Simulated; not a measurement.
# ClH4NO2Zr: a spread of methods and bases

How do the results and run time of ClH4NO2Zr respond when the settings are drawn wide?

Method: the settings change from run to run; program: unnamed code, Gaussian basis.

1 further run of the same task is left out (for a known fault of the program). Runs told in other sessions of the task aren't counted.

## 1. The molecule

An earlier PBE0-D4 in a triple-zeta def2 set relaxation fixed the geometry. Zr takes a core potential in def2 sets; no spin-orbit term is included.

9 atoms, charge 0, spin multiplicity 1.

Atoms are counted from 1 here; the program's logs count them from 0.

Bond lengths: N1–Zr2 2.023 Å, N1–H6 1.011 Å, N1–H7 1.011 Å, Zr2–O3 1.914 Å, Zr2–O4 1.914 Å, Zr2–Cl5 2.387 Å, O3–H8 0.953 Å, O4–H9 0.953 Å. Angles: Zr2–N1–H6 125.5°, Zr2–N1–H7 125.5°, H6–N1–H7 109.1°, N1–Zr2–O3 107.1°, N1–Zr2–O4 107.0°, N1–Zr2–Cl5 109.8°, O3–Zr2–O4 116.2°, O3–Zr2–Cl5 108.3°, O4–Zr2–Cl5 108.4°, Zr2–O3–H8 165.2°, Zr2–O4–H9 165.1°.

## 2. SVWN5/def2-TZVP

File in.yaml:

```yaml
crystal:
  periodic: [false, false, false]
  atoms:
    - {symbol: N, position_ang: [1.242857, 1.098473, 0.278731]}
    - {symbol: Zr, position_ang: [-0.312396, -0.072765, -0.270088]}
    - {symbol: O, position_ang: [0.402478, -1.800722, -0.676602]}
    - {symbol: O, position_ang: [-1.595238, -0.002702, 1.148259]}
    - {symbol: Cl, position_ang: [-1.326781, 0.803753, -2.244678]}
    - {symbol: H, position_ang: [1.188871, 1.888920, 0.906180]}
    - {symbol: H, position_ang: [2.201145, 0.978485, -0.019092]}
    - {symbol: H, position_ang: [0.523046, -2.727178, -0.862127]}
    - {symbol: H, position_ang: [-2.323984, -0.166264, 1.739417]}
basis:
  gaussian: {orbitals: def2-TZVP}
hamiltonian: {xc: {name: SVWN5}}
output: {forces: true}
```

On the command line:

```sh
dft run in.yaml --threads 4 --pin off --events-out ev --progress --plain --max-ram 10444MiB
```

Log, shortened:

```text
Functional definition: SVWN5
  name "SVWN5"
  cite "Dirac, Proc. Camb. Phil. Soc. 26, 376 (1930) doi:10.1017/S0305004100016108"
  cite "Slater, Phys. Rev. 81, 385 (1951) doi:10.1103/PhysRev.81.385"
  cite "Vosko, Wilk & Nusair, Can. J. Phys. 58, 1200 (1980) doi:10.1139/p80-159"
[...]
1210 factors; their error is unknown
[...]
mean field -19377.72128448 eV, -712.1181225135 hartree, gradient 2.2e-5 eV, S^2 0.000000; 0 other end points of the search recorded, 0 dependent functions left out
[...]
reference -19377.72136349 eV, -712.1181254169 hartree; 28, 28 occupied and 166, 166 virtual orbitals, 1210 factors
Total energy: -19377.72136349 eV, -712.1181254169 hartree
Atom 0 at     1.242857     1.098473     0.278731 Å, force    -0.473539    -0.351499    -0.172151 eV/Å
Atom 1 at    -0.312396    -0.072765    -0.270088 Å, force    -0.081710     0.021307    -0.110474 eV/Å
Atom 2 at     0.402478    -1.800722    -0.676602 Å, force    -0.133193     0.807479     0.157856 eV/Å
Atom 3 at    -1.595238    -0.002702     1.148259 Å, force     0.625799     0.125190    -0.536050 eV/Å
Atom 4 at    -1.326781     0.803753    -2.244678 Å, force     0.119831    -0.092543     0.222578 eV/Å
Atom 5 at     1.188871     1.888920     0.906180 Å, force    -0.069665     0.371360     0.304694 eV/Å
Atom 6 at     2.201145     0.978485    -0.019092 Å, force     0.446250    -0.092705    -0.166865 eV/Å
Atom 7 at     0.523046    -2.727178    -0.862127 Å, force     0.095456    -0.674982    -0.135367 eV/Å
Atom 8 at    -2.323984    -0.166264     1.739417 Å, force    -0.529228    -0.113607     0.435780 eV/Å
Dipole moment:     0.190384    -0.370243     0.572373 e Å
```

Wall time 0.8 s (4 threads of Intel Xeon 6975P-C, shared host); peak memory 0.25 GiB.

Largest force 0.833 eV/Å, dipole 3.40 D.

## 3. B3LYP/def2-SVP

This run has unrestricted orbitals, atoms shaken by 0.08 Å.

File in.yaml:

```yaml
crystal:
  periodic: [false, false, false]
  atoms:
    - {symbol: N, position_ang: [1.216018, 1.017952, 0.208352]}
    - {symbol: Zr, position_ang: [-0.234399, -0.133085, -0.145497]}
    - {symbol: O, position_ang: [0.376368, -1.833711, -0.643439]}
    - {symbol: O, position_ang: [-1.550290, 0.036977, 1.202343]}
    - {symbol: Cl, position_ang: [-1.333115, 0.778295, -2.260687]}
    - {symbol: H, position_ang: [1.149790, 1.936876, 0.854955]}
    - {symbol: H, position_ang: [2.265520, 1.122060, -0.077756]}
    - {symbol: H, position_ang: [0.433283, -2.736463, -0.916297]}
    - {symbol: H, position_ang: [-2.211782, -0.167768, 1.719770]}
basis:
  gaussian: {orbitals: def2-SVP}
magnetization: {spin_polarized: true, initial_magnetization: 0}
hamiltonian: {xc: {name: B3LYP}}
```

Launched as before.

Log, shortened:

```text
Functional definition: B3LYP
  name "B3LYP"
  cite "Stephens, Devlin, Chabalowski & Frisch, J. Phys. Chem. 98, 11623 (1994) doi:10.1021/j100096a001"
  cite "Becke, Phys. Rev. A 38, 3098 (1988) doi:10.1103/PhysRevA.38.3098"
  cite "Lee, Yang & Parr, Phys. Rev. B 37, 785 (1988) doi:10.1103/PhysRevB.37.785"
  cite "Vosko, Wilk & Nusair, Can. J. Phys. 58, 1200 (1980) doi:10.1139/p80-159"
[...]
1094 factors; integrals over basis functions are off by at most 1.2e-3 eV
[...]
mean field -19450.78804953 eV, -714.8032766026 hartree, gradient 5.0e-5 eV, S^2 0.000000; 0 other end points of the search recorded, 0 dependent functions left out
reference -19450.78840393 eV, -714.8032896266 hartree; 28, 28 occupied and 83, 83 virtual orbitals, 1094 factors
Total energy: -19450.78840393 eV, -714.8032896266 hartree
```

Run time: 1.3 s. Hardware: 4 threads of Intel Xeon 6975P-C, shared host; peak memory 0.36 GiB.

⟨S²⟩ 0.000.

## 4. CAM-B3LYP/def2-mTZVPP

This run has charge +1, multiplicity 2, atoms shaken by 0.15 Å, D3(BJ) dispersion.

File in.yaml:

```yaml
crystal:
  periodic: [false, false, false]
  atoms:
    - {symbol: N, position_ang: [1.465942, 0.958099, 0.088644]}
    - {symbol: Zr, position_ang: [-0.223599, -0.101113, -0.155917]}
    - {symbol: O, position_ang: [0.255193, -1.668526, -0.961866]}
    - {symbol: O, position_ang: [-1.571708, 0.335328, 1.139442]}
    - {symbol: Cl, position_ang: [-1.279782, 0.666710, -2.237976]}
    - {symbol: H, position_ang: [1.521943, 1.985770, 0.711933]}
    - {symbol: H, position_ang: [2.352110, 0.737886, -0.004679]}
    - {symbol: H, position_ang: [0.541809, -2.623983, -0.893233]}
    - {symbol: H, position_ang: [-2.139261, -0.154455, 1.694128]}
basis:
  gaussian: {orbitals: def2-mTZVPP}
total_charge: 1
magnetization: {spin_polarized: true, initial_magnetization: 1}
hamiltonian: {xc: {name: CAM-B3LYP}, dispersion: d3bj}
```

Same command.

Log, shortened:

```text
Functional definition: CAM-B3LYP
  name "CAM-B3LYP"
  cite "Yanai, Tew & Handy, Chem. Phys. Lett. 393, 51 (2004) doi:10.1016/j.cplett.2004.06.011"
  cite "Iikura, Tsuneda, Yanai & Hirao, J. Chem. Phys. 115, 3540 (2001) doi:10.1063/1.1383587"
  cite "Becke, Phys. Rev. A 38, 3098 (1988) doi:10.1103/PhysRevA.38.3098"
  cite "Lee, Yang & Parr, Phys. Rev. B 37, 785 (1988) doi:10.1103/PhysRevB.37.785"
  cite "Vosko, Wilk & Nusair, Can. J. Phys. 58, 1200 (1980) doi:10.1139/p80-159"
[...]
  # Exact exchange under (alpha + beta erf(omega r))/r, Becke's under what is left of 1/r.
[...]
1305 factors; their error is unknown
443 factors; integrals over basis functions are off by at most 1.3e-5 eV
[...]
mean field -19448.01605608 eV, -714.7014077221 hartree, gradient 2.2e-5 eV, S^2 0.778215; 4 other end points of the search recorded, 0 dependent functions left out
reference -19448.01620626 eV, -714.7014132413 hartree; 28, 27 occupied and 124, 125 virtual orbitals, 1305 factors
Total energy: -19448.19715530 eV, -714.7080629957 hartree
```

Run time: 5 s. Hardware: 4 threads of Intel Xeon 6975P-C, shared host; peak memory 0.68 GiB.

⟨S²⟩ 0.778.

## 5. B2PLYP/STO-3G

This run has atoms shaken by 0.15 Å, high accuracy.

File in.yaml:

```yaml
crystal:
  periodic: [false, false, false]
  atoms:
    - {symbol: N, position_ang: [1.206575, 0.908783, 0.151712]}
    - {symbol: Zr, position_ang: [-0.223446, -0.192579, -0.065312]}
    - {symbol: O, position_ang: [0.513281, -1.868391, -0.510791]}
    - {symbol: O, position_ang: [-1.444401, 0.034618, 1.024886]}
    - {symbol: Cl, position_ang: [-1.258258, 0.693146, -2.312682]}
    - {symbol: H, position_ang: [1.210747, 2.041077, 0.794008]}
    - {symbol: H, position_ang: [2.136326, 1.028200, -0.113826]}
    - {symbol: H, position_ang: [0.474675, -2.861987, -1.103848]}
    - {symbol: H, position_ang: [-2.390863, -0.315452, 1.971242]}
basis:
  gaussian: {orbitals: STO-3G}
hamiltonian: {xc: {name: B2PLYP}}
accuracy: high
```

Launched as before.

Log, shortened:

```text
Functional definition: B2PLYP
  name "B2PLYP"
  cite "Grimme, J. Chem. Phys. 124, 034108 (2006) doi:10.1063/1.2148954"
  cite "Becke, Phys. Rev. A 38, 3098 (1988) doi:10.1103/PhysRevA.38.3098"
  cite "Lee, Yang & Parr, Phys. Rev. B 37, 785 (1988) doi:10.1103/PhysRevB.37.785"
[...]
1163 factors; integrals over basis functions are off by at most 6.7e-9 eV
[...]
mean field -113307.89009272 eV, -4163.9881580611 hartree, gradient 4.1e-8 eV, S^2 0.000000; 0 other end points of the search recorded, 0 dependent functions left out
22 core orbitals not correlated: weight in the atoms' cores, before any rotation towards them, 0.999 or more for the frozen orbitals, at most 0.000 for the correlated occupied ones
reference -113307.89011870 eV, -4163.9881590159 hartree; 20, 20 occupied and 13, 13 virtual orbitals, 1163 factors
second order -11.48384457 eV of doubles, -0.00000000 eV of singles
Total energy: -113310.99075674 eV, -4164.1021053620 hartree
```

It took 1.5 s on 4 threads of Intel Xeon 6975P-C, shared host; peak memory 0.25 GiB.

## 6. SPW92/def2-TZVPD

File in.yaml:

```yaml
crystal:
  periodic: [false, false, false]
  atoms:
    - {symbol: N, position_ang: [1.242857, 1.098473, 0.278731]}
    - {symbol: Zr, position_ang: [-0.312396, -0.072765, -0.270088]}
    - {symbol: O, position_ang: [0.402478, -1.800722, -0.676602]}
    - {symbol: O, position_ang: [-1.595238, -0.002702, 1.148259]}
    - {symbol: Cl, position_ang: [-1.326781, 0.803753, -2.244678]}
    - {symbol: H, position_ang: [1.188871, 1.888920, 0.906180]}
    - {symbol: H, position_ang: [2.201145, 0.978485, -0.019092]}
    - {symbol: H, position_ang: [0.523046, -2.727178, -0.862127]}
    - {symbol: H, position_ang: [-2.323984, -0.166264, 1.739417]}
basis:
  gaussian: {orbitals: def2-TZVPD}
hamiltonian: {xc: {name: SPW92}}
output: {forces: true}
```

Launched as before.

Log, shortened:

```text
Functional definition: SPW92
  name "SPW92"
  cite "Dirac, Proc. Camb. Phil. Soc. 26, 376 (1930) doi:10.1017/S0305004100016108"
  cite "Slater, Phys. Rev. 81, 385 (1951) doi:10.1103/PhysRev.81.385"
  cite "Perdew & Wang, Phys. Rev. B 45, 13244 (1992) doi:10.1103/PhysRevB.45.13244"
[...]
1352 factors; their error is unknown
[...]
mean field -19377.37988824 eV, -712.1055764331 hartree, gradient 1.4e-5 eV, S^2 0.000000; 0 other end points of the search recorded, 0 dependent functions left out
[...]
reference -19377.37995981 eV, -712.1055790631 hartree; 28, 28 occupied and 211, 211 virtual orbitals, 1352 factors
Total energy: -19377.37995981 eV, -712.1055790631 hartree
Atom 0 at     1.242857     1.098473     0.278731 Å, force    -0.503348    -0.374010    -0.182613 eV/Å
Atom 1 at    -0.312396    -0.072765    -0.270088 Å, force    -0.100347     0.027075    -0.136677 eV/Å
Atom 2 at     0.402478    -1.800722    -0.676602 Å, force    -0.122193     0.829440     0.164093 eV/Å
Atom 3 at    -1.595238    -0.002702     1.148259 Å, force     0.647648     0.137466    -0.539790 eV/Å
Atom 4 at    -1.326781     0.803753    -2.244678 Å, force     0.121581    -0.090806     0.222800 eV/Å
Atom 5 at     1.188871     1.888920     0.906180 Å, force    -0.058194     0.394775     0.321929 eV/Å
Atom 6 at     2.201145     0.978485    -0.019092 Å, force     0.476882    -0.086528    -0.167155 eV/Å
Atom 7 at     0.523046    -2.727178    -0.862127 Å, force     0.096722    -0.713205    -0.140952 eV/Å
Atom 8 at    -2.323984    -0.166264     1.739417 Å, force    -0.558751    -0.124208     0.458365 eV/Å
Dipole moment:     0.189981    -0.356409     0.558368 e Å
```

Wall time 1.1 s (4 threads of Intel Xeon 6975P-C, shared host); peak memory 0.34 GiB.

Largest force 0.854 eV/Å, dipole 3.31 D.

## 7. SVWN5/x2c-TZVPPall

Changes to in.yaml since step 6:

```diff
@@ -13,4 +13,3 @@
 basis:
-  gaussian: {orbitals: def2-TZVPD}
-hamiltonian: {xc: {name: SPW92}}
-output: {forces: true}
+  gaussian: {orbitals: x2c-TZVPPall}
+hamiltonian: {xc: {name: SVWN5}}
```

Same command.

Log:

```text
Functional definition: SVWN5
  name "SVWN5"
  cite "Dirac, Proc. Camb. Phil. Soc. 26, 376 (1930) doi:10.1017/S0305004100016108"
  cite "Slater, Phys. Rev. 81, 385 (1951) doi:10.1103/PhysRev.81.385"
  cite "Vosko, Wilk & Nusair, Can. J. Phys. 58, 1200 (1980) doi:10.1139/p80-159"
  exchange = slater_x
  correlation = vwn5_c
1529 factors; their error is unknown
mean field evaluation 1: about -115915.1518 eV, gradient 1.2e2 eV
mean field evaluation 2: about -115713.2434 eV, gradient 3.1e2 eV
mean field evaluation 4: about -115937.5762 eV, gradient 3.5e1 eV
mean field evaluation 8: about -115940.1193 eV, gradient 5.9e-1 eV
mean field evaluation 16: about -115940.1079 eV, gradient 1.9e-3 eV
mean field -115940.10789393 eV, -4260.7203780743 hartree, gradient 5.2e-5 eV, S^2 0.000000; 0 other end points of the search recorded, 0 dependent functions left out
reference -115940.10796614 eV, -4260.7203807277 hartree; 42, 42 occupied and 228, 228 virtual orbitals, 1529 factors
Total energy: -115940.10796614 eV, -4260.7203807277 hartree
Relativity: scalar
```

Run time: 1.1 s. Hardware: 4 threads of Intel Xeon 6975P-C, shared host; peak memory 0.44 GiB.

## 8. PBE0/def2-SVPD

Set apart from the defaults: D3(BJ) with three-body dispersion.

Changes to in.yaml since step 7:

```diff
@@ -13,3 +13,3 @@
 basis:
-  gaussian: {orbitals: x2c-TZVPPall}
-hamiltonian: {xc: {name: SVWN5}}
+  gaussian: {orbitals: def2-SVPD}
+hamiltonian: {xc: {name: PBE0}, dispersion: d3bjatm}
```

The command is unchanged.

Log:

```text
Functional definition: PBE0
  name "PBE0"
  cite "Adamo & Barone, J. Chem. Phys. 110, 6158 (1999) doi:10.1063/1.478522"
  cite "Perdew, Burke & Ernzerhof, Phys. Rev. Lett. 77, 3865 (1996) doi:10.1103/PhysRevLett.77.3865"
  parent pbe
  parameter a = 0.25
  parameter kappa = 0.804
  parameter beta = 0.06672455060314922
  exchange = (1 - a)*pbe_x(kappa = kappa, mu = beta*pi^2/3) + a*exact_x
  correlation = pbe_c(beta = beta)
1443 factors; their error is unknown
mean field evaluation 1: about -19424.7210 eV, gradient 9.4e1 eV
mean field evaluation 2: about -19357.5786 eV, gradient 2.0e2 eV
mean field evaluation 4: about -19440.9394 eV, gradient 9.1e0 eV
mean field evaluation 8: about -19441.1506 eV, gradient 4.6e-2 eV
mean field evaluation 16: about -19441.2667 eV, gradient 9.1e-5 eV
mean field -19441.26666103 eV, -714.4533720290 hartree, gradient 1.2e-5 eV, S^2 0.000000; 0 other end points of the search recorded, 0 dependent functions left out
reference -19441.26670756 eV, -714.4533737389 hartree; 28, 28 occupied and 131, 131 virtual orbitals, 1443 factors
Total energy: -19441.43931015 eV, -714.4597167670 hartree
```

Wall time 1.1 s (4 threads of Intel Xeon 6975P-C, shared host); peak memory 0.35 GiB.

## 9. BHLYP/def2-SVP

Set apart from the defaults: atoms shaken by 0.03 Å, finite nuclei.

File in.yaml:

```yaml
crystal:
  periodic: [false, false, false]
  atoms:
    - {symbol: N, position_ang: [1.240971, 1.108355, 0.280838]}
    - {symbol: Zr, position_ang: [-0.274859, -0.096858, -0.292716]}
    - {symbol: O, position_ang: [0.405775, -1.807135, -0.712214]}
    - {symbol: O, position_ang: [-1.554378, -0.017136, 1.159559]}
    - {symbol: Cl, position_ang: [-1.289784, 0.769649, -2.248698]}
    - {symbol: H, position_ang: [1.178430, 1.954945, 0.879202]}
    - {symbol: H, position_ang: [2.213054, 0.947577, -0.025320]}
    - {symbol: H, position_ang: [0.440764, -2.778133, -0.891189]}
    - {symbol: H, position_ang: [-2.333261, -0.159134, 1.692572]}
basis:
  gaussian: {orbitals: def2-SVP, nuclear_model: gaussian}
hamiltonian: {xc: {name: BHLYP}}
output: {forces: true}
```

Launched as before.

Log, shortened:

```text
Functional definition: BHLYP
  name "BHLYP"
  cite "Becke, J. Chem. Phys. 98, 1372 (1993) doi:10.1063/1.464304"
  cite "Becke, Phys. Rev. A 38, 3098 (1988) doi:10.1103/PhysRevA.38.3098"
  cite "Lee, Yang & Parr, Phys. Rev. B 37, 785 (1988) doi:10.1103/PhysRevB.37.785"
[...]
1097 factors; integrals over basis functions are off by at most 1.2e-3 eV
[...]
mean field -19445.40034497 eV, -714.6052821119 hartree, gradient 6.5e-5 eV, S^2 0.000000; 0 other end points of the search recorded, 0 dependent functions left out
[...]
reference -19445.40058234 eV, -714.6052908350 hartree; 28, 28 occupied and 83, 83 virtual orbitals, 1097 factors
Total energy: -19445.40058234 eV, -714.6052908350 hartree
Atom 0 at     1.240971     1.108355     0.280838 Å, force     0.796850     0.611457     0.250445 eV/Å
Atom 1 at    -0.274859    -0.096858    -0.292716 Å, force    -0.606037     0.816216     1.074810 eV/Å
Atom 2 at     0.405775    -1.807135    -0.712214 Å, force     0.351337    -2.777357    -0.505608 eV/Å
Atom 3 at    -1.554378    -0.017136     1.159559 Å, force    -0.055719    -0.170438    -0.272135 eV/Å
Atom 4 at    -1.289784     0.769649    -2.248698 Å, force    -0.224828     0.166428    -0.408957 eV/Å
Atom 5 at     1.178430     1.954945     0.879202 Å, force     0.219572    -1.022784    -0.728979 eV/Å
Atom 6 at     2.213054     0.947577    -0.025320 Å, force    -0.778218     0.358300     0.397629 eV/Å
Atom 7 at     0.440764    -2.778133    -0.891189 Å, force     0.016068     1.946958     0.336752 eV/Å
Atom 8 at    -2.333261    -0.159134     1.692572 Å, force     0.280974     0.071220    -0.143956 eV/Å
Dipole moment:     0.182695    -0.415963     0.495392 e Å
```

Run time: 1.1 s. Hardware: 4 threads of Intel Xeon 6975P-C, shared host; peak memory 0.25 GiB.

Largest force 2.845 eV/Å, dipole 3.23 D.

## 10. All runs side by side

| level | charge | multiplicity | geometry | functions | energy (eV) | time |
| --- | --- | --- | --- | --- | --- | --- |
| SVWN5/def2-TZVP | 0 | 1 | relaxed | 194 | -19377.721 | 0.8 s |
| B3LYP/def2-SVP | 0 | 1 | shaken | 111 | -19450.788 | 1.3 s |
| CAM-B3LYP/def2-mTZVPP | 1 | 2 | shaken | 152 | -19448.197 | 5 s |
| B2PLYP/STO-3G | 0 | 1 | shaken | 55 | -113310.991 | 1.5 s |
| SPW92/def2-TZVPD | 0 | 1 | relaxed | 239 | -19377.380 | 1.1 s |
| SVWN5/x2c-TZVPPall | 0 | 1 | relaxed | 270 | -115940.108 | 1.1 s |
| PBE0/def2-SVPD | 0 | 1 | relaxed | 159 | -19441.439 | 1.1 s |
| BHLYP/def2-SVP | 0 | 1 | shaken | 111 | -19445.401 | 1.1 s |

## 11. What came out

| quantity | value |
| --- | --- |
| runs | 8 |
| quickest | SVWN5/def2-TZVP, 0.8 s |
| slowest | CAM-B3LYP/def2-mTZVPP, 5 s |
| spread of total energies, same state and geometry | 96562.7 eV |
| dipole, same state and geometry | 3.31 to 3.40 D |

What this shows: Run time spans a factor of 6, from SVWN5/def2-TZVP to CAM-B3LYP/def2-mTZVPP. The jobs differ in tasks and options as well as level. The totals spread over 96563 eV; they can't be compared across methods or bases. Some of these runs are scalar-relativistic and others not, which shifts the totals of all-electron atoms past neon by several eV an atom and more; core potentials, where a basis has them, take the core out of the total altogether. At the PBE0-D4/def2-TZVP geometry and in the same state, the sound runs without point charges leave forces up to 0.85 eV/Å (SPW92/def2-TZVPD), against 2.8 eV/Å where the atoms were moved.
